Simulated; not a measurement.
# BN: Mg on a B site

Aim: put Mg on a B site into a supercell of BN, relax it, and see where its spin, its levels and any extra charge sit.

Program: an electronic-structure code. Level of theory: DFT PBE, scalar-relativistic, plane waves, PAW. These are calculated values, not measurements.

### Step 1. The structure to begin with

It takes space group F-43m (No. 216, cubic). Conventional cell: a = 3.626 Å, b = 3.626 Å, c = 3.626 Å, α = 90.00°, β = 90.00°, γ = 90.00°. Around B (site symmetry -43m) lie 4 N at 1.57 Å. Around N (site symmetry -43m) lie 4 B at 1.57 Å.

Coordinates:

```xyz
54
Lattice="0.0000 5.4390 5.4390 5.4390 0.0000 5.4390 5.4390 5.4390 0.0000" Properties=species:S:1:pos:R:3 pbc="T T T"
B     0.0000    0.0000    0.0000
B     1.8130    1.8130    0.0000
B     3.6260    3.6260    0.0000
B     1.8130    0.0000    1.8130
B     3.6260    1.8130    1.8130
B     5.4390    3.6260    1.8130
B     3.6260    0.0000    3.6260
B     5.4390    1.8130    3.6260
B     7.2520    3.6260    3.6260
B     0.0000    1.8130    1.8130
B     1.8130    3.6260    1.8130
B     3.6260    5.4390    1.8130
B     1.8130    1.8130    3.6260
B     3.6260    3.6260    3.6260
B     5.4390    5.4390    3.6260
B     3.6260    1.8130    5.4390
B     5.4390    3.6260    5.4390
B     7.2520    5.4390    5.4390
B     0.0000    3.6260    3.6260
B     1.8130    5.4390    3.6260
B     3.6260    7.2520    3.6260
B     1.8130    3.6260    5.4390
B     3.6260    5.4390    5.4390
B     5.4390    7.2520    5.4390
B     3.6260    3.6260    7.2520
B     5.4390    5.4390    7.2520
B     7.2520    7.2520    7.2520
N     2.7195    2.7195    2.7195
N     4.5325    4.5325    2.7195
N     6.3455    6.3455    2.7195
N     4.5325    2.7195    4.5325
N     6.3455    4.5325    4.5325
N     8.1585    6.3455    4.5325
N     6.3455    2.7195    6.3455
N     8.1585    4.5325    6.3455
N     9.9715    6.3455    6.3455
N     2.7195    4.5325    4.5325
N     4.5325    6.3455    4.5325
N     6.3455    8.1585    4.5325
N     4.5325    4.5325    6.3455
N     6.3455    6.3455    6.3455
N     8.1585    8.1585    6.3455
N     6.3455    4.5325    8.1585
N     8.1585    6.3455    8.1585
N     9.9715    8.1585    8.1585
N     2.7195    6.3455    6.3455
N     4.5325    8.1585    6.3455
N     6.3455    9.9715    6.3455
N     4.5325    6.3455    8.1585
N     6.3455    8.1585    8.1585
N     8.1585    9.9715    8.1585
N     6.3455    6.3455    9.9715
N     8.1585    8.1585    9.9715
N     9.9715    9.9715    9.9715
```

The runs take a perfect supercell of 54 atoms; the defect goes to fractional position (0.000, 0.000, 0.000).

### Step 2. The perfect supercell

Contents of input.yaml:

```yaml
crystal:
  lattice:
    - [0.0, 5.439003, 5.439003]
    - [5.439003, 0.0, 5.439003]
    - [5.439003, 5.439003, 0.0]
  atoms:
    - { symbol: B, position: [0.0, 0.0, 0.0] }
    - { symbol: B, position: [0.0, 0.0, 0.333333] }
    - { symbol: B, position: [0.0, 0.0, 0.666667] }
    - { symbol: B, position: [0.0, 0.333333, 0.0] }
    - { symbol: B, position: [0.0, 0.333333, 0.333333] }
    - { symbol: B, position: [0.0, 0.333333, 0.666667] }
    - { symbol: B, position: [0.0, 0.666667, 0.0] }
    - { symbol: B, position: [0.0, 0.666667, 0.333333] }
    - { symbol: B, position: [0.0, 0.666667, 0.666667] }
    - { symbol: B, position: [0.333333, 0.0, 0.0] }
    - { symbol: B, position: [0.333333, 0.0, 0.333333] }
    - { symbol: B, position: [0.333333, 0.0, 0.666667] }
    - { symbol: B, position: [0.333333, 0.333333, 0.0] }
    - { symbol: B, position: [0.333333, 0.333333, 0.333333] }
    - { symbol: B, position: [0.333333, 0.333333, 0.666667] }
    - { symbol: B, position: [0.333333, 0.666667, 0.0] }
    - { symbol: B, position: [0.333333, 0.666667, 0.333333] }
    - { symbol: B, position: [0.333333, 0.666667, 0.666667] }
    - { symbol: B, position: [0.666667, 0.0, 0.0] }
    - { symbol: B, position: [0.666667, 0.0, 0.333333] }
    - { symbol: B, position: [0.666667, 0.0, 0.666667] }
    - { symbol: B, position: [0.666667, 0.333333, 0.0] }
    - { symbol: B, position: [0.666667, 0.333333, 0.333333] }
    - { symbol: B, position: [0.666667, 0.333333, 0.666667] }
    - { symbol: B, position: [0.666667, 0.666667, 0.0] }
    - { symbol: B, position: [0.666667, 0.666667, 0.333333] }
    - { symbol: B, position: [0.666667, 0.666667, 0.666667] }
    - { symbol: "N", position: [0.25, 0.25, 0.25] }
    - { symbol: "N", position: [0.25, 0.25, 0.583333] }
    - { symbol: "N", position: [0.25, 0.25, 0.916667] }
    - { symbol: "N", position: [0.25, 0.583333, 0.25] }
    - { symbol: "N", position: [0.25, 0.583333, 0.583333] }
    - { symbol: "N", position: [0.25, 0.583333, 0.916667] }
    - { symbol: "N", position: [0.25, 0.916667, 0.25] }
    - { symbol: "N", position: [0.25, 0.916667, 0.583333] }
    - { symbol: "N", position: [0.25, 0.916667, 0.916667] }
    - { symbol: "N", position: [0.583333, 0.25, 0.25] }
    - { symbol: "N", position: [0.583333, 0.25, 0.583333] }
    - { symbol: "N", position: [0.583333, 0.25, 0.916667] }
    - { symbol: "N", position: [0.583333, 0.583333, 0.25] }
    - { symbol: "N", position: [0.583333, 0.583333, 0.583333] }
    - { symbol: "N", position: [0.583333, 0.583333, 0.916667] }
    - { symbol: "N", position: [0.583333, 0.916667, 0.25] }
    - { symbol: "N", position: [0.583333, 0.916667, 0.583333] }
    - { symbol: "N", position: [0.583333, 0.916667, 0.916667] }
    - { symbol: "N", position: [0.916667, 0.25, 0.25] }
    - { symbol: "N", position: [0.916667, 0.25, 0.583333] }
    - { symbol: "N", position: [0.916667, 0.25, 0.916667] }
    - { symbol: "N", position: [0.916667, 0.583333, 0.25] }
    - { symbol: "N", position: [0.916667, 0.583333, 0.583333] }
    - { symbol: "N", position: [0.916667, 0.583333, 0.916667] }
    - { symbol: "N", position: [0.916667, 0.916667, 0.25] }
    - { symbol: "N", position: [0.916667, 0.916667, 0.583333] }
    - { symbol: "N", position: [0.916667, 0.916667, 0.916667] }
basis:
  ecutwfc: 420
  fft_grid_basis: typed
kpoints:
  mp_grid: { grid: [2, 2, 2] }
hamiltonian:
  xc: pbe
  pseudopotentials: { kind: paw }
scf:
  occupations: { method: gaussian, width: 0.05 }
output:
  forces: true
  stress: false
  eigenvalues: true
  bader: false
  write_density: true
  volumetric_format: npy
```

Run with:

```console
$ dft run input.yaml --threads 4 --pin off --max-ram 10240MiB --backend cpu --events-out ev --progress --plain --runs-dir out
```

The program printed, cut to the lines that bear on the results:

```text
Warning: the atoms were moved onto the symmetric positions of the space group found under crystal.symmetry.tolerance 1.0e-5 (fractional; no operation is sought that the atoms, as they stand in a round, miss by more than twice it, and no atom is moved by as much as it), and the run uses [...]
Warning: RAYON_NUM_THREADS=4 ignored (pool sized by the plan → 4); use --threads N
[...]
Pseudopotentials: kind: paw
Pseudopotential: B, paw, valence charge 3, recommended cutoff 420 eV (normal), B.paw
Pseudopotential: N, paw, valence charge 5, recommended cutoff 420 eV (normal), N.paw
Functional definition: PBE
[...]
Crystal: 54 atoms, lattice volume = 321.801 Å³
Basis set: ecut = 420 eV, 6231 PW (Γ), exchange–correlation on 108×108×108 points (8 copies of the dense FFT grid, shifted against one another)
[...]
k-points: 3 of 8
[...]
SCF iter   1: F=—  HF=-14641.335659 eV  |F-HF|=—  |Δ(HF+E_count)|=         —  Δρ=1.77e-3  dr2=6.35e-3  ethr=1.77e-3  ⟨swp⟩=5.0  Hψ=1925  notcnv=0  defer=96
[...]
SCF iter   6: F=-14641.340486 eV  HF=-14641.340486 eV  |F-HF|=5.53e-10  |Δ(HF+E_count)|=   2.91e-8  Δρ=4.06e-7  dr2=2.17e-10  ethr=1.06e-11  ⟨swp⟩=7.7  Hψ=1443  notcnv=0
[...]
SCF converged after 6 iterations
Free energy (F): -14641.340486 eV
[...]
E sigma→0 (E₀):  -14641.340486 eV
Fermi energy:    13.266240 eV
[...]
--- Forces (eV/Å), atoms counted from 1 ---
  atom   1  B     -0.00000000     0.00000000    -0.00000000
  atom   2  B     -0.00000000     0.00000000    -0.00000000
  atom   3  B     -0.00000000     0.00000000    -0.00000000
  atom   4  B     -0.00000000    -0.00000000    -0.00000000
  atom   5  B     -0.00000000     0.00000000    -0.00000000
  atom   6  B     -0.00000000     0.00000000    -0.00000000
  atom   7  B     -0.00000000     0.00000000    -0.00000000
  atom   8  B     -0.00000000     0.00000000    -0.00000000
[...]
--- Band table (eV) ---
[...]
```

It took 1.2 s on 4 threads of Intel Xeon 6975P-C (Granite Rapids), shared host; peak memory 1.1 GiB.

### Step 3. Relaxing the defect cell


Contents of input.yaml:

```yaml
crystal:
  lattice:
    - [0.0, 5.439003, 5.439003]
    - [5.439003, 0.0, 5.439003]
    - [5.439003, 5.439003, 0.0]
  atoms:
    - { symbol: Mg, position: [-0.0091821202, 0.0143318169, -0.005592754], spin: 0.5 }
    - { symbol: B, position: [0.0039924769, -0.0008972636, 0.3274165478] }
    - { symbol: B, position: [0.0022173906, 0.0005555253, 0.6651079521] }
    - { symbol: B, position: [-0.0016727907, 0.3269497279, 0.0052459225] }
    - { symbol: B, position: [0.0, 0.333333, 0.333333] }
    - { symbol: B, position: [0.0061245231, 0.3208521265, 0.6633727102] }
    - { symbol: B, position: [-0.0006120398, 0.6709638159, 0.0035269848] }
    - { symbol: B, position: [-0.0068087018, 0.6748199228, 0.327944956] }
    - { symbol: B, position: [0.0, 0.666667, 0.666667] }
    - { symbol: B, position: [0.333264618, 0.0035721905, -0.0017144312] }
    - { symbol: B, position: [0.333333, 0.0, 0.333333] }
    - { symbol: B, position: [0.3308001796, 0.0037344219, 0.6602148895] }
    - { symbol: B, position: [0.333333, 0.333333, 0.0] }
    - { symbol: B, position: [0.333333, 0.333333, 0.333333] }
    - { symbol: B, position: [0.333333, 0.333333, 0.666667] }
    - { symbol: B, position: [0.3385034031, 0.6622004425, -0.0017005332] }
    - { symbol: B, position: [0.333333, 0.666667, 0.333333] }
    - { symbol: B, position: [0.333333, 0.666667, 0.666667] }
    - { symbol: B, position: [0.672851675, -0.0064431567, 1.50298e-05] }
    - { symbol: B, position: [0.6640582679, -4.28412e-05, 0.3412796362] }
    - { symbol: B, position: [0.666667, 0.0, 0.666667] }
    - { symbol: B, position: [0.6701885569, 0.3320782526, 0.0050990082] }
    - { symbol: B, position: [0.666667, 0.333333, 0.333333] }
    - { symbol: B, position: [0.666667, 0.333333, 0.666667] }
    - { symbol: B, position: [0.666667, 0.666667, 0.0] }
    - { symbol: B, position: [0.666667, 0.666667, 0.333333] }
    - { symbol: B, position: [0.666667, 0.666667, 0.666667] }
    - { symbol: "N", position: [0.25, 0.25, 0.25] }
    - { symbol: "N", position: [0.2513183661, 0.2505725255, 0.5810944299] }
    - { symbol: "N", position: [0.2497970111, 0.2540890633, 0.9131929068] }
    - { symbol: "N", position: [0.2510379591, 0.5728221915, 0.2559830376] }
    - { symbol: "N", position: [0.25, 0.583333, 0.583333] }
    - { symbol: "N", position: [0.2518693621, 0.5822660529, 0.9174566301] }
    - { symbol: "N", position: [0.2474266245, 0.9268455751, 0.2479704168] }
    - { symbol: "N", position: [0.247022093, 0.918362867, 0.5850842227] }
    - { symbol: "N", position: [0.2572883719, 0.9154595444, 0.912977437], spin: 0.5 }
    - { symbol: "N", position: [0.5881860605, 0.2522849405, 0.2457715014] }
    - { symbol: "N", position: [0.583333, 0.25, 0.583333] }
    - { symbol: "N", position: [0.586720331, 0.2444076422, 0.9166285523] }
    - { symbol: "N", position: [0.583333, 0.583333, 0.25] }
    - { symbol: "N", position: [0.583333, 0.583333, 0.583333] }
    - { symbol: "N", position: [0.583333, 0.583333, 0.916667] }
    - { symbol: "N", position: [0.586631355, 0.9126675513, 0.2556082686] }
    - { symbol: "N", position: [0.583333, 0.916667, 0.583333] }
    - { symbol: "N", position: [0.583333, 0.916667, 0.916667] }
    - { symbol: "N", position: [0.9216470309, 0.2510728764, 0.2437019385] }
    - { symbol: "N", position: [0.916508873, 0.2527065823, 0.5792792557] }
    - { symbol: "N", position: [0.9167362684, 0.2498148361, 0.916760218], spin: 0.5 }
    - { symbol: "N", position: [0.908671346, 0.5872207578, 0.2492160551] }
    - { symbol: "N", position: [0.916667, 0.583333, 0.583333] }
    - { symbol: "N", position: [0.916667, 0.583333, 0.916667] }
    - { symbol: "N", position: [0.9191982809, 0.9109568876, 0.2511654428], spin: 0.5 }
    - { symbol: "N", position: [0.916667, 0.916667, 0.583333] }
    - { symbol: "N", position: [0.9205555565, 0.9106327479, 0.9194742335], spin: 0.5 }
magnetization:
  spin_polarized: true
basis:
  ecutwfc: 420
  fft_grid_basis: typed
kpoints:
  mp_grid: { grid: [2, 2, 2] }
hamiltonian:
  xc: pbe
  pseudopotentials: { kind: paw }
scf:
  occupations: { method: gaussian, width: 0.05 }
output:
  forces: true
  stress: false
  eigenvalues: false
  bader: false
  write_density: false
  volumetric_format: npy
  populations: true
relax:
  adjacent_minimum: "off"
  max_steps: 25
  f_tol: 0.05
```

Run with:

```console
$ dft run input.yaml --threads 4 --pin off --max-ram 10240MiB --backend cpu --events-out ev --progress --plain --runs-dir out
```

The program printed:

```text
settings of this run that can trade accuracy for cost: output.eigenvalues: false. Do not mix this run's numbers with those of runs without the same settings; the input reference describes each key
Warning: RAYON_NUM_THREADS=4 ignored (pool sized by the plan → 4); use --threads N
Engine: dft, x86_64-unknown-linux-gnu
[... 1 set-up line as earlier in the session ...]
Pseudopotential: Mg, paw, valence charge 10, recommended cutoff 420 eV (normal), Mg.paw
[... 3 set-up lines as earlier in the session ...]
  parameter kappa = 0.804
  parameter beta = 0.06672455060314922
  exchange = pbe_x(kappa = kappa, mu = beta*pi^2/3)
  correlation = pbe_c(beta = beta)
Crystal: 54 atoms, lattice volume = 321.801 Å³
Basis set: ecut = 420 eV, 6231 PW (Γ), exchange–correlation on 108×108×108 points (8 copies of the dense FFT grid, shifted against one another)
Bands: 167, of which v1, the nominal top of the filled ones, is band 112 counted from 1 (111 counted from 0)
Symmetry: 1 space group operations
Space group: P1 (ITA 1), of the structure as read, at distance tolerance 6.9e-5 Å
Magnetic group: BNS 1.1 (UNI 1), of the structure as read, at distance tolerance 6.9e-5 Å
k-points: 8
Non-local potential: Mg, projectors of the file, l = 0: 3, l = 1: 2, l = 2: 1
Non-local potential: B, projectors of the file, l = 0: 2, l = 1: 2, l = 2: 1
Non-local potential: N, projectors of the file, l = 0: 2, l = 1: 2, l = 2: 1
PAW form: soft (Blöchl's): semilocal exchange-correlation on the pseudo side does not see the compensation charge
PAW one-centre angular grid: Mg, 110 points (default); XC on 64 Gauss nodes
PAW one-centre angular grid: B, 110 points (default); XC on 64 Gauss nodes
PAW one-centre angular grid: N, 110 points (default); XC on 64 Gauss nodes
Initial density: superposition of atomic densities (chi_scale 0.1, normalization cell, long waves kept (reshape's long-wave potential 0.18 eV rms))
Starting moments: Σ|m| = 2.5 μB on 5 of 54 sites
Initial wavefunctions: pseudopotential atomic-orbital guess
Functional: x = pbe(κ = 0.804, μ = 0.2195149727645171), c = pbe(β = 0.06672455060314922)
SCF iter   1: F=—  HF=-16418.912036 eV  |F-HF|=—  |Δ(HF+E_count)|=         —  Δρ=8.67e-2 (↑7.19e-2 ↓8.67e-2)  dr2=7.46e1  dr2_m=1.03e0  M=0.066 μB ∫|m|=0.362 μB  β_m=0.30  ethr=3.10e-3  ⟨swp⟩=6.0  Hψ=11502  notcnv=0  defer=402
preconditioner: auto → Kerker (q_TF=auto, 2.567 Å⁻¹)  [metal: Δε(μ)=0.024 eV  Ē_g=18.072 eV  σ=0.050 eV  W_gap=0.26  n_scr=88 (ndim 8)  ℏωp=30.4 eV  f_vac=0.000  D(μ)=6.29/eV (n_scr^D=26)]
spin=Collinear: Kerker preconditioning applied to the charge; magnetization (m = ρ↑ − ρ↓) channel mixes plain (no charge-response kernel on spin).
SCF iter   2: F=—  HF=-16405.596506 eV  |F-HF|=—  |Δ(HF+E_count)|=    1.33e1  Δρ=5.75e-2 (↑4.77e-2 ↓5.75e-2)  dr2=3.51e1  dr2_m=5.06e-1  M=0.099 μB ∫|m|=0.309 μB  β_m=0.30  ethr=3.10e-3  ⟨swp⟩=2.3  Hψ=4810  notcnv=0  defer=778
SCF iter   3: F=—  HF=-16396.461593 eV  |F-HF|=—  |Δ(HF+E_count)|=    9.13e0  Δρ=2.36e-2 (↑2.36e-2 ↓2.32e-2)  dr2=5.45e0  dr2_m=2.30e-1  M=0.250 μB ∫|m|=0.394 μB  β_m=0.30  ethr=3.10e-3  ⟨swp⟩=3.4  Hψ=3967  notcnv=0  defer=778
SCF iter   4: F=—  HF=-16395.350669 eV  |F-HF|=—  |Δ(HF+E_count)|=    1.11e0  Δρ=8.37e-3 (↑7.76e-3 ↓8.37e-3)  dr2=6.67e-1  dr2_m=1.13e-1  M=0.250 μB ∫|m|=0.365 μB  β_m=0.30  ethr=2.44e-3  ⟨swp⟩=2.9  Hψ=4470  notcnv=0  defer=778
SCF iter   5: F=—  HF=-16395.331256 eV  |F-HF|=—  |Δ(HF+E_count)|=   1.94e-2  Δρ=6.55e-3 (↑6.24e-3 ↓6.55e-3)  dr2=3.18e-1  dr2_m=5.77e-2  M=0.251 μB ∫|m|=0.342 μB  β_m=0.30  ethr=2.99e-4  ⟨swp⟩=2.2  Hψ=2016  notcnv=0  defer=778
SCF iter   6: F=—  HF=-16395.312146 eV  |F-HF|=—  |Δ(HF+E_count)|=   1.91e-2  Δρ=3.99e-3 (↑3.26e-3 ↓3.99e-3)  dr2=6.71e-2  dr2_m=3.06e-2  M=0.257 μB ∫|m|=0.332 μB  β_m=0.30  ethr=1.43e-4  ⟨swp⟩=2.5  Hψ=3824  notcnv=0  defer=778
[... 128 lines left out ...]
    - { symbol: B, position: [0.6670665512850096, 0.6665360817904822, 0.6662890153877642] }
    - { symbol: N, position: [0.2504777321142774, 0.24987708646628526, 0.2496480166124453] }
    - { symbol: N, position: [0.2504477340282876, 0.24994198100438497, 0.5834673760557069] }
    - { symbol: N, position: [0.2504527682086127, 0.24993341086441717, 0.9158064017588812] }
    - { symbol: N, position: [0.25045292400940994, 0.5837211805118487, 0.2496689365787188] }
    - { symbol: N, position: [0.250413158438479, 0.5832474492852814, 0.5830039378965561] }
    - { symbol: N, position: [0.25046711043003045, 0.5836939240642827, 0.9158378652004018] }
    - { symbol: N, position: [0.2504727652855695, 0.9160616530976157, 0.24965672294992702] }
    - { symbol: N, position: [0.25045657651849745, 0.9160627785528579, 0.5834767101365846] }
    - { symbol: N, position: [0.2897309713895293, 0.9034938897298521, 0.9032134640143927] }
    - { symbol: N, position: [0.5842843394318272, 0.2499131670497965, 0.24965956927184935] }
    - { symbol: N, position: [0.5837650060049864, 0.2499092100676346, 0.5829928184262798] }
    - { symbol: N, position: [0.5842889587873059, 0.24990421292815462, 0.9158123965457385] }
    - { symbol: N, position: [0.5837824322015404, 0.5832414694700407, 0.24964457317435984] }
    - { symbol: N, position: [0.5837702403327272, 0.5832450360873271, 0.5830188892427274] }
    - { symbol: N, position: [0.5837190643187522, 0.5831947907059143, 0.9163873488368964] }
    - { symbol: N, position: [0.5842904225593408, 0.9160302839470378, 0.24967620098285592] }
    - { symbol: N, position: [0.5837018020915273, 0.9166635266936701, 0.5829167549808302] }
    - { symbol: N, position: [0.5836896777679247, 0.9166879472150983, 0.9164052840368924] }
    - { symbol: N, position: [0.9166070258793177, 0.24991269932371724, 0.2496616937452878] }
    - { symbol: N, position: [0.9165988431537185, 0.2499245179088131, 0.5834898226635592] }
    - { symbol: N, position: [0.9040203193725044, 0.28921716381799667, 0.9032134375782094] }
    - { symbol: N, position: [0.9166157026249269, 0.5836848056795569, 0.24969370670995183] }
    - { symbol: N, position: [0.9171515454660306, 0.5832127409096977, 0.582920760688062] }
    - { symbol: N, position: [0.9171602046671818, 0.5831814930602819, 0.9164089281197586] }
    - { symbol: N, position: [0.9040231813950711, 0.9034583500109256, 0.28895059695360414] }
    - { symbol: N, position: [0.9171815420810744, 0.9166843516839885, 0.5829145355938076] }
    - { symbol: N, position: [0.9040655946260844, 0.9034444572769919, 0.9032677092875168] }
--- Löwdin populations: 54 sites ---
  site symbol       q [e]    m [muB]
     0     Mg      8.3296    -0.0044
     1      B      2.7235    -0.0039
     2      B      2.7235    -0.0038
     3      B      2.7235    -0.0039
     4      B      2.6896    -0.0009
     5      B      2.7235    -0.0039
     6      B      2.7234    -0.0038
     7      B      2.7235    -0.0038
     8      B      2.6840    -0.0049
     9      B      2.7235    -0.0039
    10      B      2.6896    -0.0009
    11      B      2.7235    -0.0038
    12      B      2.6897    -0.0009
    13      B      2.6896    -0.0009
    14      B      2.6906    -0.0010
    15      B      2.7235    -0.0038
    16      B      2.6906    -0.0010
    17      B      2.6906    -0.0010
    18      B      2.7235    -0.0038
    19      B      2.7235    -0.0039
    20      B      2.6840    -0.0049
    21      B      2.7235    -0.0039
    22      B      2.6906    -0.0010
    23      B      2.6906    -0.0010
    24      B      2.6840    -0.0049
    25      B      2.6906    -0.0010
    26      B      2.6840    -0.0049
    27      N      5.2815     0.0010
    28      N      5.2866     0.0082
    29      N      5.2866     0.0082
    30      N      5.2866     0.0082
    31      N      5.2806     0.0068
    32      N      5.2866     0.0082
    33      N      5.2866     0.0082
    34      N      5.2866     0.0082
    35      N      5.5309     0.1516
    36      N      5.2866     0.0082
    37      N      5.2806     0.0068
    38      N      5.2866     0.0082
    39      N      5.2806     0.0068
    40      N      5.2806     0.0067
    41      N      5.2602     0.0527
    42      N      5.2866     0.0082
    43      N      5.2602     0.0527
    44      N      5.2603     0.0523
    45      N      5.2866     0.0082
    46      N      5.2866     0.0082
    47      N      5.5306     0.1522
    48      N      5.2866     0.0082
    49      N      5.2602     0.0528
    50      N      5.2602     0.0526
    51      N      5.5307     0.1520
    52      N      5.2603     0.0524
    53      N      5.5312     0.1507
  spilling = 0.003689 (of n_electrons = 223.000000)
settings of this run that can trade accuracy for cost: output.eigenvalues: false. Do not mix this run's numbers with those of runs without the same settings; the input reference describes each key
```

Wall time 43 s (4 threads of Intel Xeon 6975P-C (Granite Rapids), shared host); peak memory 1.9 GiB.

```
step  energy from step 1 (eV)  largest force component (eV/Å)
   1                    0.000                          12.166
   2                   -5.166                           5.333
   3                   -7.029                           0.181
   4                   -7.038                           0.020
```

[end of part 1 of 3]
